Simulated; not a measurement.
# ScH3Br2: one candidate of a structure search, part 4 of 4

Where does this trial cell of ScH3Br2 go when cell and atoms are let free?

DFT PBE, scalar-relativistic, plane waves, PAW. The steps go on from the part before.

## 7. Full relaxation

The end of the coarse run is made exact in the group found at a tolerance of 0.06 Å and reduced to its primitive cell.

input.yaml

```yaml
crystal:
  lattice:
    - [5.058106259, 0.0, 0.0]
    - [-2.5290531295, 4.3804485153, 0.0]
    - [0.0, 0.0, 3.8661274628]
  atoms:
    - { symbol: Sc, position: [0.0, 0.0, 0.0] }
    - { symbol: H, position: [0.5, 0.0, 0.5] }
    - { symbol: H, position: [0.5, 0.5, 0.5] }
    - { symbol: H, position: [0.0, 0.5, 0.5] }
    - { symbol: Br, position: [0.3333333333, 0.6666666667, 0.0] }
    - { symbol: Br, position: [0.6666666667, 0.3333333333, 0.0] }
basis:
  ecutwfc: 420
kpoints:
  mp_grid: { grid: [12, 12, 10] }
hamiltonian:
  xc: pbe
scf:
  occupations: { method: gaussian, width: 0.1 }
output:
  forces: true
  stress: true
  eigenvalues: true
relax:
  adjacent_minimum: "off"
  f_tol: 0.01
  max_steps: 80
  cell: { stress_tol: 0.05 }
```

The run is started by

```
> dft run input.yaml --threads 1 --pin off --max-ram 2560MiB --backend cpu --events-out ev --progress --plain --runs-dir out
```

Log:

```text
Warning: RAYON_NUM_THREADS=1 ignored (pool sized by the plan → 1); use --threads N
Engine: dft, x86_64-unknown-linux-gnu
Pseudopotentials: kind: paw
Pseudopotential: Sc, paw, valence charge 11, recommended cutoff 420 eV (normal), Sc.paw
Pseudopotential: H, paw, valence charge 1, recommended cutoff 420 eV (normal), H.paw
Pseudopotential: Br, paw, valence charge 7, recommended cutoff 420 eV (normal), Br.paw
Functional definition: PBE
  parameter kappa = 0.804
  parameter beta = 0.06672455060314922
  exchange = pbe_x(kappa = kappa, mu = beta*pi^2/3)
  correlation = pbe_c(beta = beta)
Crystal: 6 atoms, lattice volume = 85.661 Å³
Basis set: ecut = 420 eV, 1711 PW (Γ), exchange–correlation on 72×72×54 points (8 copies of the dense FFT grid, shifted against one another)
Bands: 20, of which v1, the nominal top of the filled ones, is band 14 counted from 1 (13 counted from 0)
Symmetry: 24 space group operations
Space group: P6/mmm (ITA 191), of the structure as read, at distance tolerance 4.4e-5 Å
k-points: 114 of 1440
Non-local potential: Sc, projectors of the file, l = 0: 3, l = 1: 2, l = 2: 3, l = 3: 1
Non-local potential: H, projectors of the file, l = 0: 2, l = 1: 1
Non-local potential: Br, projectors of the file, l = 0: 2, l = 1: 2, l = 2: 2
PAW form: soft (Blöchl's): semilocal exchange-correlation on the pseudo side does not see the compensation charge
PAW one-centre angular grid: Sc, 590 points (default); XC on 64 Gauss nodes
PAW one-centre angular grid: H, 110 points (default); XC on 64 Gauss nodes
PAW one-centre angular grid: Br, 110 points (default); XC on 64 Gauss nodes
Initial density: superposition of atomic densities (neutral atoms: chi_scale 0, normalization atom), corrected by the library's trained network
Initial wavefunctions: pseudopotential atomic-orbital guess
Functional: x = pbe(κ = 0.804, μ = 0.2195149727645171), c = pbe(β = 0.06672455060314922)
SCF iter   1: F=—  HF=-7745.737582 eV  |F-HF|=—  |Δ(HF+E_count)|=         —  Δρ=6.61e-3  dr2=4.38e-2  ethr=1.77e-3  ⟨swp⟩=6.0  Hψ=11489  notcnv=0
preconditioner: auto → Kerker (q_TF=auto, 2.264 Å⁻¹)  [metal: Δε(μ)=0.009 eV  Ē_g=7.666 eV  σ=0.100 eV  W_gap=0.05  n_scr=20 (ndim 8)  ℏωp=17.9 eV  f_vac=0.000  D(μ)=3.19/eV (n_scr^D=26)]
SCF iter   2: F=—  HF=-7745.732514 eV  |F-HF|=—  |Δ(HF+E_count)|=   5.07e-3  Δρ=3.40e-3  dr2=1.23e-2  ethr=1.56e-4  ⟨swp⟩=1.5  Hψ=3299  notcnv=0
SCF iter   3: F=—  HF=-7745.730849 eV  |F-HF|=—  |Δ(HF+E_count)|=   1.67e-3  Δρ=5.67e-4  dr2=5.15e-4  ethr=4.41e-5  ⟨swp⟩=1.6  Hψ=2370  notcnv=0
SCF iter   4: F=—  HF=-7745.730742 eV  |F-HF|=—  |Δ(HF+E_count)|=   1.06e-4  Δρ=1.66e-4  dr2=5.12e-5  ethr=1.84e-6  ⟨swp⟩=2.1  Hψ=3018  notcnv=0
SCF iter   5: F=—  HF=-7745.730694 eV  |F-HF|=—  |Δ(HF+E_count)|=   4.82e-5  Δρ=3.98e-5  dr2=2.10e-6  ethr=1.83e-7  ⟨swp⟩=2.1  Hψ=3207  notcnv=0
SCF iter   6: F=-7745.730694 eV  HF=-7745.730694 eV  |F-HF|=4.25e-8  |Δ(HF+E_count)|=   1.02e-8  Δρ=9.71e-6  dr2=6.91e-8  ethr=3.57e-10  ⟨swp⟩=7.7  Hψ=12294  notcnv=0
SCF 1 converged in 6 iterations: F = -7745.730694 eV  dr2 = 6.91e-8
relax step   1: F+E_penalty+E_count = -7745.73069393 eV  Δ(F+E_penalty+E_count) = +0.000e0 eV  max|allowed force component| = 1.480e-16 eV/Å  Δτ_max = 0.0000 Å  P = -0.334 GPa  Ω = 85.661 Å³  (6 SCF iters, dr2 threshold 1.00e-7 eV, accepted)
Crystal: 6 atoms, lattice volume = 84.296 Å³
Basis set: ecut = 420 eV, 1663 PW (Γ), exchange–correlation on 72×72×54 points (8 copies of the dense FFT grid, shifted against one another)
Initial density: handed on by an earlier stage of this run
Initial wavefunctions: those handed on with the density
iter 1 solved again at ethr=2.27e-4 eV; its pass at ethr=3.10e-3 eV (dr2=6.36e-2 eV) is discarded
SCF iter   1: F=—  HF=-7745.748324 eV  |F-HF|=—  |Δ(HF+E_count)|=         —  Δρ=5.25e-3  dr2=6.36e-2  ethr=2.27e-4  ⟨swp⟩=1.0  Hψ=13237  notcnv=0
preconditioner: auto → Kerker (q_TF=auto, 2.270 Å⁻¹)  [metal: Δε(μ)=0.012 eV  Ē_g=7.668 eV  σ=0.100 eV  W_gap=0.07  n_scr=20 (ndim 8)  ℏωp=18.1 eV  f_vac=0.000  D(μ)=2.42/eV (n_scr^D=20)]
SCF iter   2: F=—  HF=-7745.742998 eV  |F-HF|=—  |Δ(HF+E_count)|=   5.33e-3  Δρ=2.54e-3  dr2=1.69e-2  ethr=2.27e-4  ⟨swp⟩=1.0  Hψ=2280  notcnv=0
SCF iter   3: F=—  HF=-7745.740956 eV  |F-HF|=—  |Δ(HF+E_count)|=   2.04e-3  Δρ=3.87e-4  dr2=2.32e-4  ethr=6.04e-5  ⟨swp⟩=1.1  Hψ=2290  notcnv=0
SCF iter   4: F=—  HF=-7745.740888 eV  |F-HF|=—  |Δ(HF+E_count)|=   6.77e-5  Δρ=1.25e-4  dr2=2.13e-5  ethr=8.28e-7  ⟨swp⟩=2.3  Hψ=3167  notcnv=0
SCF iter   5: F=—  HF=-7745.740885 eV  |F-HF|=—  |Δ(HF+E_count)|=   3.17e-6  Δρ=2.36e-5  dr2=1.11e-6  ethr=7.62e-8  ⟨swp⟩=1.9  Hψ=2800  notcnv=0
SCF iter   6: F=-7745.740885 eV  HF=-7745.740885 eV  |F-HF|=3.58e-9  |Δ(HF+E_count)|=   1.30e-7  Δρ=6.95e-6  dr2=6.91e-8  ethr=2.14e-9  ⟨swp⟩=6.8  Hψ=10340  notcnv=0
SCF 2 converged in 6 iterations: F = -7745.740885 eV  dr2 = 6.91e-8
relax step   2: F+E_penalty+E_count = -7745.74088483 eV  Δ(F+E_penalty+E_count) = -1.019e-2 eV  max|allowed force component| = 1.480e-16 eV/Å  Δτ_max = 0.0000 Å  P = +0.065 GPa  Ω = 84.296 Å³  energy of the carried Pulay correction = +5.779e-4 eV  (6 SCF iters, dr2 threshold 6.00e-7 eV, accepted)
Crystal: 6 atoms, lattice volume = 84.071 Å³
Basis set: ecut = 420 eV, 1651 PW (Γ), exchange–correlation on 72×72×54 points (8 copies of the dense FFT grid, shifted against one another)
iter 1 solved again at ethr=8.31e-5 eV; its pass at ethr=3.10e-3 eV (dr2=2.33e-2 eV) is discarded
SCF iter   1: F=—  HF=-7745.745379 eV  |F-HF|=—  |Δ(HF+E_count)|=         —  Δρ=3.58e-3  dr2=2.55e-2  ethr=8.31e-5  ⟨swp⟩=1.1  Hψ=12615  notcnv=0
preconditioner: auto → Kerker (q_TF=auto, 2.271 Å⁻¹)  [metal: Δε(μ)=0.023 eV  Ē_g=7.706 eV  σ=0.100 eV  W_gap=0.13  n_scr=20 (ndim 8)  ℏωp=18.1 eV  f_vac=0.000  D(μ)=2.22/eV (n_scr^D=8)]
SCF iter   2: F=—  HF=-7745.743096 eV  |F-HF|=—  |Δ(HF+E_count)|=   2.28e-3  Δρ=1.77e-3  dr2=6.84e-3  ethr=8.31e-5  ⟨swp⟩=1.0  Hψ=2281  notcnv=0
SCF iter   3: F=—  HF=-7745.742201 eV  |F-HF|=—  |Δ(HF+E_count)|=   8.95e-4  Δρ=3.03e-4  dr2=1.31e-4  ethr=2.44e-5  ⟨swp⟩=1.4  Hψ=2340  notcnv=0
SCF iter   4: F=—  HF=-7745.742149 eV  |F-HF|=—  |Δ(HF+E_count)|=   5.19e-5  Δρ=9.96e-5  dr2=1.42e-5  ethr=4.67e-7  ⟨swp⟩=2.1  Hψ=2981  notcnv=0
SCF iter   5: F=—  HF=-7745.742147 eV  |F-HF|=—  |Δ(HF+E_count)|=   1.85e-6  Δρ=1.98e-5  dr2=5.25e-7  ethr=5.07e-8  ⟨swp⟩=2.3  Hψ=3385  notcnv=0
SCF iter   6: F=-7745.742147 eV  HF=-7745.742147 eV  |F-HF|=7.54e-10  |Δ(HF+E_count)|=   7.99e-8  Δρ=5.59e-6  dr2=4.25e-8  ethr=1.53e-9  ⟨swp⟩=5.3  Hψ=9396  notcnv=0
SCF 3 converged in 6 iterations: F = -7745.742147 eV  dr2 = 4.25e-8
relax step   3: F+E_penalty+E_count = -7745.74214726 eV  Δ(F+E_penalty+E_count) = -1.262e-3 eV  max|allowed force component| = 7.401e-17 eV/Å  Δτ_max = 0.0000 Å  P = -0.123 GPa  Ω = 84.071 Å³  energy of the carried Pulay correction = +6.646e-4 eV  (6 SCF iters, dr2 threshold 4.29e-7 eV, accepted)
Crystal: 6 atoms, lattice volume = 84.021 Å³
iter 1 solved again at ethr=7.47e-6 eV; its pass at ethr=3.10e-3 eV (dr2=2.09e-3 eV) is discarded
SCF iter   1: F=—  HF=-7745.743126 eV  |F-HF|=—  |Δ(HF+E_count)|=         —  Δρ=1.07e-3  dr2=1.97e-3  ethr=7.47e-6  ⟨swp⟩=2.2  Hψ=12488  notcnv=0
preconditioner: auto → Kerker (q_TF=auto, 2.272 Å⁻¹)  [metal: Δε(μ)=0.010 eV  Ē_g=7.766 eV  σ=0.100 eV  W_gap=0.05  n_scr=20 (ndim 8)  ℏωp=18.1 eV  f_vac=0.000  D(μ)=2.17/eV (n_scr^D=8)]
SCF iter   2: F=—  HF=-7745.742935 eV  |F-HF|=—  |Δ(HF+E_count)|=   1.91e-4  Δρ=5.38e-4  dr2=5.36e-4  ethr=7.04e-6  ⟨swp⟩=1.0  Hψ=2282  notcnv=0
SCF iter   3: F=—  HF=-7745.742855 eV  |F-HF|=—  |Δ(HF+E_count)|=   7.97e-5  Δρ=1.01e-4  dr2=1.51e-5  ethr=1.92e-6  ⟨swp⟩=1.7  Hψ=2546  notcnv=0
SCF iter   4: F=—  HF=-7745.742823 eV  |F-HF|=—  |Δ(HF+E_count)|=   3.24e-5  Δρ=3.77e-5  dr2=1.89e-6  ethr=5.40e-8  ⟨swp⟩=2.1  Hψ=3190  notcnv=0
iter 5 did not close the SCF: its close was put off for the readings that it lacked (scf_convergence_deferred on its scf_iter line)
SCF iter   5: F=-7745.742822 eV  HF=-7745.742822 eV  |F-HF|=1.59e-8  |Δ(HF+E_count)|=   2.30e-7  Δρ=7.53e-6  dr2=5.62e-8  ethr=6.73e-9  ⟨swp⟩=2.2  Hψ=3524  notcnv=0
SCF iter   6: F=-7745.742822 eV  HF=-7745.742822 eV  |F-HF|=3.47e-10  |Δ(HF+E_count)|=   2.29e-8  Δρ=2.34e-6  dr2=7.87e-9  ethr=2.01e-10  ⟨swp⟩=3.2  Hψ=8510  notcnv=0
SCF 4 converged in 6 iterations: F = -7745.742822 eV  dr2 = 7.87e-9
relax step   4: F+E_penalty+E_count = -7745.74282241 eV  Δ(F+E_penalty+E_count) = -6.751e-4 eV  max|allowed force component| = 1.480e-16 eV/Å  Δτ_max = 0.0000 Å  P = +0.013 GPa  Ω = 84.021 Å³  energy of the carried Pulay correction = +6.904e-4 eV  (6 SCF iters, dr2 threshold 1.80e-7 eV, accepted)
Initial wavefunctions: pseudopotential atomic-orbital guess (no wavefunctions were taken with the density)
iter 1 solved again at ethr=1.12e-7 eV; its pass at ethr=3.10e-3 eV (dr2=3.15e-5 eV) is discarded
SCF iter   1: F=—  HF=-7745.742253 eV  |F-HF|=—  |Δ(HF+E_count)|=         —  Δρ=5.47e-5  dr2=2.93e-7  ethr=1.12e-7  ⟨swp⟩=4.1  Hψ=19138  notcnv=0
preconditioner: auto → Kerker (q_TF=auto, 2.272 Å⁻¹)  [metal: Δε(μ)=0.010 eV  Ē_g=7.756 eV  σ=0.100 eV  W_gap=0.06  n_scr=20 (ndim 8)  ℏωp=18.1 eV  f_vac=0.000  D(μ)=2.18/eV (n_scr^D=8)]
SCF iter   2: F=—  HF=-7745.742229 eV  |F-HF|=—  |Δ(HF+E_count)|=   2.43e-5  Δρ=2.90e-5  dr2=8.44e-8  ethr=1.05e-9  ⟨swp⟩=2.2  Hψ=3648  notcnv=0
SCF iter   3: F=—  HF=-7745.742230 eV  |F-HF|=—  |Δ(HF+E_count)|=   9.94e-7  Δρ=1.05e-6  dr2=8.31e-10  ethr=3.02e-10  ⟨swp⟩=2.1  Hψ=3267  notcnv=0
SCF iter   4: F=—  HF=-7745.742230 eV  |F-HF|=—  |Δ(HF+E_count)|=  3.67e-10  Δρ=3.43e-7  dr2=1.94e-10  ethr=2.97e-12  ⟨swp⟩=2.5  Hψ=3805  notcnv=0
iter 5 did not close the SCF: its close was put off for the readings that it lacked (scf_convergence_deferred on its scf_iter line)
SCF iter   5: F=-7745.742230 eV  HF=-7745.742230 eV  |F-HF|=9.09e-13  |Δ(HF+E_count)|=  2.73e-11  Δρ=1.25e-7  dr2=2.56e-11  ethr=1.00e-12  ⟨swp⟩=1.5  Hψ=2347  notcnv=0
SCF iter   6: F=-7745.742230 eV  HF=-7745.742230 eV  |F-HF|=9.09e-13  |Δ(HF+E_count)|=  9.09e-13  Δρ=3.23e-8  dr2=5.50e-13  ethr=1.00e-12  ⟨swp⟩=3.3  Hψ=7941  notcnv=0
SCF 5 converged in 6 iterations: F = -7745.742230 eV  dr2 = 5.50e-13
relax step   5: F+E_penalty+E_count = -7745.74222956 eV  Δ(F+E_penalty+E_count) = +5.929e-4 eV  max|allowed force component| = 6.785e-17 eV/Å  Δτ_max = 0.0000 Å  P = +0.010 GPa  Ω = 84.021 Å³  stress off target by 1.36e-2 GPa  SCF on the basis re-selected at this cell (its energy is not comparable with the rows above)  (6 SCF iters)
basis re-selected at this cell: Δ(F+E_penalty+E_count) = +5.929e-4 eV, ΔP = -0.003 GPa vs the last step (what re-selecting the basis moved, of the pressure what is left beyond the Pulay correction that the steps carried, after the strain that the cell walked since its last selection, with what the two solves' SCF thresholds leave and, on support functions, any second-order correction that the steps lacked; it is no measure of the basis error at this ecutwfc). This SCF's stress stands 1.36e-2 GPa from its target on what of the cell is left free (relax.cell.stress_tol is 5.00e-2 GPa) and its largest allowed force component is 6.78e-17 eV/Å (relax.f_tol is 1.00e-2 eV/Å): within both
SCF converged after 6 iterations
Free energy (F): -7745.742230 eV
Harris-Foulkes:  -7745.742230 eV  (|F-HF|=9.09e-13)
Internal energy: -7745.731327 eV  (E = F + TS)
E sigma→0 (E₀):  -7745.736778 eV
Entropy (-TS):   -0.010903 eV (-1.817 meV/atom)
Fermi energy:    7.374374 eV
--- Per-component energies (eV) ---
  E_band       = -204.135599
  E_kinetic    = 562.145788
  E_local      = -1313.810103  (includes V_loc(G=0)·N_el)
  E_nonlocal   = 227.280709
  E_hartree    = 414.013960
  E_xc         = -656.436680
  E_vxc        = -366.756273  (∫ρ·V_xc dr)
  E_paw        = -5450.388394  (= ΣΔE_a)
  E_vpaw       = -141.020964  (= ΣTr[D̂ρ^β])
  E_aug_tail   = -0.002675  (compensation charges beyond the density's cutoff)
  E_ewald      = -1528.533932
  E_smearing   = -0.010903  (= −TS)
  E_closure    = 0.000000  (closes the sum)
  Σ components = -7745.742230   (vs F -7745.742230, Δ=0.00e0)
--- Forces (eV/Å), atoms counted from 1 ---
  atom   1  Sc    -0.00000000    -0.00000000     0.00000000
  atom   2  H     -0.00000000     0.00000000     0.00000000
  atom   3  H     -0.00000000     0.00000000     0.00000000
  atom   4  H     -0.00000000    -0.00000000     0.00000000
  atom   5  Br    -0.00000000    -0.00000000     0.00000000
  atom   6  Br    -0.00000000     0.00000000     0.00000000
  max |Σ_I F_I| component: 9.25e-17 eV/Å
--- Stress (GPa, compression-positive) ---
        0.013621       0.000000       0.000000
        0.000000       0.013621       0.000000
        0.000000       0.000000       0.002835
  P = ⅓ Tr σ = 0.0100 GPa (0.100 kbar)
--- Band table (eV; the first three rows and the last of 114) ---
  k-point 0: bands = ["-43.6770", "-22.3070", "-22.3070", "-22.1591", "-10.2486", "-8.0403", "0.1496", "0.1496", "3.1386", "3.7358", "3.8762", "3.8762", "5.0591", "7.8071", "8.2299", "8.2299", "8.4973", "8.4973", "9.4171", "9.5763"]
  k-point 1: bands = ["-43.6767", "-22.3066", "-22.3066", "-22.1634", "-10.2163", "-8.0220", "0.2138", "0.2138", "2.0217", "3.9106", "3.9106", "4.8565", "4.9182", "7.9637", "7.9637", "7.9777", "8.3914", "8.3914", "9.4856", "9.4856"]
  k-point 2: bands = ["-43.6760", "-22.3056", "-22.3056", "-22.1745", "-10.1293", "-7.9732", "0.3945", "0.3945", "0.8288", "4.0055", "4.0055", "4.3773", "6.2866", "7.2604", "7.2604", "8.1247", "8.1247", "8.3811", "9.3807", "9.3807"]
  k-point 113: bands = ["-43.6741", "-22.3074", "-22.3074", "-22.2033", "-8.9608", "-8.9608", "0.3277", "0.4469", "0.4469", "2.9908", "2.9908", "4.8369", "5.9442", "7.6683", "7.6683", "8.2492", "8.2492", "9.0074", "9.4473", "9.4473"]
--- Relaxed structure (4 steps of the walk, 4 accepted, 1 SCFs on fresh bases) ---
  F+E_penalty+E_count = -7745.74222956 eV   max|allowed force component| = 6.785e-17 eV/Å   (the final SCF, on the basis selected at the relaxed cell)
  cell:  # Å, volume = 84.0210 Å³
    - [5.088793958987904, 0.0, 0.0]
    - [-2.544396979493952, 4.407024843108311, 0.0]
    - [0.0, 0.0, 3.7465152157839388]
  atoms:
    - { symbol: Sc, position: [-7.714167471190039e-35, 2.251756566420497e-36, 0.0] }
    - { symbol: H, position: [0.5, 7.667421935489501e-35, 0.5] }
    - { symbol: H, position: [0.5, 0.5, 0.5] }
    - { symbol: H, position: [0.0, 0.5, 0.5] }
    - { symbol: Br, position: [0.3333333333333333, 0.6666666666666667, 0.0] }
    - { symbol: Br, position: [0.6666666666666667, 0.3333333333333333, 0.0] }
```

Wall time 40 s (1 thread of AMD EPYC 7B13 (Zen 3), shared host); peak memory 0.54 GiB.

Relaxation path:

| step | energy from step 1 (eV/cell) | largest force component (eV/Å) | pressure (GPa) | volume (Å³) |
| --- | --- | --- | --- | --- |
| 1 | 0.0000 | 0.0000 | -0.33 | 85.66 |
| 2 | -0.0102 | 0.0000 | 0.06 | 84.30 |
| 3 | -0.0115 | 0.0000 | -0.12 | 84.07 |
| 4 | -0.0121 | 0.0000 | 0.01 | 84.02 |
| 5 | -0.0115 | 0.0000 | 0.01 | 84.02 |

Step 1 is the start. Step 5 repeats the geometry before it on a plane-wave basis chosen anew for that cell, so its energy need not be comparable with the rows above.

|  | before | after | change |
| --- | --- | --- | --- |
| a (Å) | 5.058 | 5.089 | +0.6 % |
| b (Å) | 5.058 | 5.089 | +0.6 % |
| c (Å) | 3.866 | 3.747 | -3.1 % |
| volume (Å³/atom) | 14.28 | 14.00 | -1.9 % |
| shortest distance (Å) | 2.423 | 2.381 | -1.7 % |
| space group (0.01 Å) | P6/mmm | P6/mmm | same |

The run keeps the 24 symmetry operations of the start, so it could not have lowered the symmetry.

## 8. A further run, with the input changed

input.yaml

```yaml
crystal:
  lattice:
    - [5.088793959, 0.0, 0.0]
    - [-2.5443969795, 4.4070248431, 0.0]
    - [0.0, 0.0, 3.7465152158]
  atoms:
    - { symbol: Sc, position: [0.0, 0.0, 0.0] }
    - { symbol: H, position: [0.5, 0.0, 0.5] }
    - { symbol: H, position: [0.5, 0.5, 0.5] }
    - { symbol: H, position: [0.0, 0.5, 0.5] }
    - { symbol: Br, position: [0.3333333333, 0.6666666667, 0.0] }
    - { symbol: Br, position: [0.6666666667, 0.3333333333, 0.0] }
basis:
  ecutwfc: 420
kpoints:
  mp_grid: { grid: [12, 12, 10] }
hamiltonian:
  xc: PBE-sol
scf:
  occupations: { method: gaussian, width: 0.1 }
  max_iter: 50
output:
  forces: true
  eigenvalues: true
  stress: true
```

The run is started by

```
> dft run input.yaml --threads 1 --pin off --max-ram 2560MiB --backend cpu --events-out ev --progress --plain --runs-dir out
```

Log:

```text
Error: YAML parse error: error: line 18 column 7: hamiltonian.xc: unknown variant `PBE-sol`, expected one of `lda`, `lda-pw`, `pw92`, `pbe`, `pbesol`, `rpbe`, `revpbe`, `blyp`, `pbe0`, `revpbe0`, `b3lyp`, `b3lyp5`, `hse06`, `wpbeh`, `hiss`, `lc_wpbe`, `cam_b3lyp`, `hf`, `r2scan`, `r2scanh`, `r2scan0`, `r2scan50`
  --> <input>:18:7
   |
16 |   mp_grid: { grid: [12, 12, 10] }
17 | hamiltonian:
18 |   xc: PBE-sol
   |       ^ hamiltonian.xc: unknown variant `PBE-sol`, expected one of `lda`, `lda-pw`, `pw92`, `pbe`, `pbesol`, `rpbe`, `revpbe`, `blyp`, `pbe0`, `revpbe0`, `b3lyp`, `b3lyp5`, `hse06`, `wpbeh`, `hiss`, `lc_wpbe`, `cam_b3lyp`, `hf`, `r2scan`, `r2scanh`, `r2scan0`, `r2scan50`
19 | scf:
20 |   occupations: { method: gaussian, width: 0.1 }
   |
```

It took 0.04 s on 1 thread of AMD EPYC 7B13 (Zen 3), shared host; peak memory 0.03 GiB.

## 9. Diagnosis

The program refused the input before any cycle. It says: «line 18 column 7: hamiltonian.xc: unknown variant `PBE-sol`, expected one of `lda`, `lda-pw`, `pw92`, `pbe`, `pbesol`, `rpbe`, `revpbe`, `blyp`, ...»

In the input, hamiltonian.xc is PBE-sol. The functional or method isn't one that the program knows by that name.

Any name on the list would pass the check; a listed functional of a like name need not be the same functional.

## 10. Results

What follows sums up all 4 parts. Changes of volume or cell count from the first structure of part 1.

```
                                                              quantity                                                                       value
                                symmetry at the end (tolerance 0.05 Å)                                                space group P6/mmm (No. 191)
                                                     conventional cell  a = 5.089 Å, b = 5.089 Å, c = 3.747 Å, α = 90.00°, β = 90.00°, γ = 120.00°
                                                                volume                                                               14.00 Å³/atom
energy over the elements (uncorrected; H, N, O, F and Cl as molecules)                                                               +0.68 eV/atom
                                                       gap on the mesh                                                                none (metal)
```

**Reading.** The space group P6/mmm (No. 191) is kept, and the volume per atom shrinks by 20.2 % from the first guess. The formation energy is positive, so the separate elements lie lower. No finished test with a distortion of lower symmetry is shown, so the end may be a saddle point. Other magnetic orders were not searched.
